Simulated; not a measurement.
# Rb2ZnF4: one candidate structure

Aim: relax Rb2ZnF4 from this start, structure listed in a database for this formula (I4/mmm, No. 139), and see where it ends.

Program: an electronic-structure code. Level of theory: DFT PBE, scalar-relativistic, plane waves, PAW. These are calculated values, not measurements.

1 further run of the same task is left out (it didn't finish). Runs told in other sessions of the task aren't counted.

### 1 Starting point

It takes space group I4/mmm (No. 139, tetragonal). Conventional cell: a = 4.123 Å, b = 4.123 Å, c = 13.683 Å, α = 90.00°, β = 90.00°, γ = 90.00°. Rb (site symmetry 4mm) has 9 F at 2.81 to 2.92 Å in its first shell of neighbours. Zn (site symmetry 4/mmm) is surrounded by 6 F at 2.02 to 2.06 Å. F (site symmetry 4mm) is surrounded by 1 Zn at 2.02 Å and 5 Rb at 2.81 to 2.92 Å. Around F (site symmetry mmm) lie 2 Zn at 2.06 Å and 4 Rb at 2.88 Å.

Coordinates:

```
Rb Zn F
1.0
    -2.06141    2.06141    6.84127
     2.06141   -2.06141    6.84127
     2.06141    2.06141   -6.84127
Rb Zn F
2 1 4
Direct
  0.35299 0.35299 0.00000
  0.64701 0.64701 0.00000
  0.00000 0.00000 0.00000
  0.14774 0.14774 0.00000
  0.85226 0.85226 0.00000
  0.50000 0.00000 0.50000
  0.00000 0.50000 0.50000
```

### 2 A first look at the start

input.yaml reads:

```yaml
crystal:
  lattice:
    - [-2.061406515, 2.061406515, 6.84126896]
    - [2.061406515, -2.061406515, 6.84126896]
    - [2.061406515, 2.061406515, -6.84126896]
  atoms:
    - { symbol: Rb, position: [0.3529868, 0.3529868, 0.0] }
    - { symbol: Rb, position: [0.6470132, 0.6470132, 0.0] }
    - { symbol: Zn, position: [0.0, 0.0, 0.0] }
    - { symbol: F, position: [0.14773839, 0.14773839, 0.0] }
    - { symbol: F, position: [0.85226161, 0.85226161, 0.0] }
    - { symbol: F, position: [0.5, 0.0, 0.5] }
    - { symbol: F, position: [0.0, 0.5, 0.5] }
basis:
  ecutwfc: 420
kpoints:
  mp_grid: { grid: [6, 6, 6] }
hamiltonian:
  xc: pbe
scf:
  occupations: { method: gaussian, width: 0.1 }
  lower_state_search: "off"
output:
  forces: true
  stress: true
  eigenvalues: true
```

Run with:

```console
$ dft run input.yaml --threads 1 --pin off --max-ram 2560MiB --backend cpu --events-out ev --progress --plain --runs-dir out
```

Standard output, shortened:

```text
Warning: RAYON_NUM_THREADS=1 ignored (pool sized by the plan → 1); use --threads N
[...]
Pseudopotentials: kind: paw
Pseudopotential: Rb, paw, valence charge 9, recommended cutoff 420 eV (normal), Rb.paw
Pseudopotential: Zn, paw, valence charge 12, recommended cutoff 420 eV (normal), Zn.paw
Pseudopotential: F, paw, valence charge 7, recommended cutoff 420 eV (normal), F.paw
Functional definition: PBE
[...]
Crystal: 7 atoms, lattice volume = 116.285 Å³
Basis set: ecut = 420 eV, 2275 PW (Γ), FFT grids on a1+a3, a2+a3, a3, exchange–correlation on 60×60×100 points (8 copies of the dense FFT grid, shifted against one another)
Bands: 36, of which v1, the nominal top of the filled ones, is band 29 counted from 1 (28 counted from 0)
[...]
SCF converged after 7 iterations
Free energy (F): -13094.096351 eV
[...]
E sigma→0 (E₀):  -13094.096351 eV
Fermi energy:    6.009796 eV
[...]
--- Forces (eV/Å), atoms counted from 1 ---
  atom   1  Rb     0.00000000     0.00000000    -0.02950067
  atom   2  Rb     0.00000000    -0.00000000     0.02950067
  atom   3  Zn    -0.00000000     0.00000000     0.00000000
  atom   4  F      0.00000000     0.00000000     0.19325867
  atom   5  F      0.00000000     0.00000000    -0.19325867
  atom   6  F      0.00000000     0.00000000     0.00000000
  atom   7  F      0.00000000     0.00000000     0.00000000
[...]
--- Stress (GPa, compression-positive) ---
        3.392895      -0.000000      -0.000000
       -0.000000       3.392895       0.000000
        0.000000       0.000000       3.145215
  P = ⅓ Tr σ = 3.3103 GPa (33.103 kbar)
--- Band table (eV; the first three rows and the last of 30) ---
[...]
```

Wall time 7.4 s (1 thread of Arm Neoverse V1, shared host); peak memory 0.39 GiB.

Read-out: pressure 3.3 GPa, largest force 0.19 eV/Å, gap on this mesh 4.43 eV. The gap decides the next run's mesh: 8×8×8 points and a smearing of 0.02 eV.

[end of part 1 of 3]
